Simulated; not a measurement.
Program: an electronic-structure code.

Input file:

```yaml
crystal:
  lattice:
    - [-3.262242, -5.650369, 0.0]
    - [4.893363, -2.825184, 0.0]
    - [0.0, 0.0, 14.42791]
  atoms:
    - { symbol: Zr, position: [0.52912841, 0.66096888, 0.6005636] }
    - { symbol: Zr, position: [0.56499163, 0.3319573, 0.11085697] }
    - { symbol: Zr, position: [0.52758051, 0.3489166, 0.42044685] }
    - { symbol: Zr, position: [0.56589413, 0.70501892, 0.9247927] }
    - { symbol: Al, position: [0.54401608, 0.64022609, 0.24856405] }
    - { symbol: Al, position: [0.59551879, 0.40203142, 0.7522141] }
    - { symbol: "N", position: [0.81240617, 0.55507568, 0.52009437] }
    - { symbol: "N", position: [0.7982451, 0.51892429, 0.0200659] }
    - { symbol: Zr, position: [0.30282708, 0.18032357, 0.61789328] }
    - { symbol: Zr, position: [0.29587204, 0.86787519, 0.10029857] }
    - { symbol: Zr, position: [0.33021058, 0.87026492, 0.44161758] }
    - { symbol: Zr, position: [0.30718846, 0.21082809, 0.93371043] }
    - { symbol: Al, position: [0.31697159, 0.14929976, 0.2613027] }
    - { symbol: Al, position: [0.32105349, 0.86417812, 0.76021619] }
    - { symbol: "N", position: [0.57668391, -0.01856092, 0.51773376] }
    - { symbol: "N", position: [0.55940202, 0.01055857, 0.01995904] }
    - { symbol: Zr, position: [0.0439079, 0.68751191, 0.63987398] }
    - { symbol: Zr, position: [0.04042175, 0.36425763, 0.09815323] }
    - { symbol: Zr, position: [0.01809572, 0.35915098, 0.42571774] }
    - { symbol: Zr, position: [0.04353088, 0.72385438, 0.91474715] }
    - { symbol: Al, position: [0.17659729, 0.55038489, 0.24310201] }
    - { symbol: Al, position: [0.08604459, 0.32783463, 0.78252534] }
    - { symbol: "N", position: [0.21193576, 0.52568429, 0.53467632] }
    - { symbol: "N", position: [0.33159924, 0.49596684, 0.02471479] }
    - { symbol: Zr, position: [0.80368309, 0.23312153, 0.59725142] }
    - { symbol: Zr, position: [0.80537774, 0.82268889, 0.1230927] }
    - { symbol: Zr, position: [0.84092502, 0.85598446, 0.43039546] }
    - { symbol: Zr, position: [0.77571183, 0.20314539, 0.93339215] }
    - { symbol: Al, position: [0.78209659, 0.32304125, 0.25799358] }
    - { symbol: Al, position: [0.76484875, 0.86322807, 0.77628001] }
    - { symbol: "N", position: [0.06140281, 0.04286272, 0.49943481] }
    - { symbol: "N", position: [0.05056805, 0.06268859, 0.0146056] }
basis:
  ecutwfc: 420.0
kpoints:
  mp_grid: { grid: [2, 2, 1] }
hamiltonian:
  xc: pbe
  dispersion: d3bj
scf:
  occupations: { method: fermi_dirac, width: 0.17 }
  lower_state_search: "off"
  max_iter: 72
md:
  timestep: 1
  n_steps: 25
  ensemble: nvt_langevin
  temperature: 100000.0
  initial_velocities: maxwell_boltzmann
  seed: 98463
  friction: 0.02
```

Run as:

```bash
$ dft run input.yaml --threads 2 --pin off --max-ram 5120MiB --backend cpu --events-out ev --progress --plain --runs-dir out
```

Problem. What happens when this is run, and what is wrong with the input?

Solution. The starting temperature is far beyond what bonds survive. The program accepted the input, but its numbers aren't properties of this system. All steps were run.

```
md step     0: t =     0.00 fs  T = 96875.0 K  F+E_penalty+E_count = -74351.24229637 eV  E_kin = 400.705997 eV  (10 SCF iters)
[... lines left out ...]
```

The PBE-D3(BJ) dynamics run behind this (32 atoms in its input) took 97 s (wall time) on 2 threads of AMD EPYC 9R45 (Zen 5), with a peak memory of 1.6 GiB. The host was shared, so the time is rough. The program was a development build.
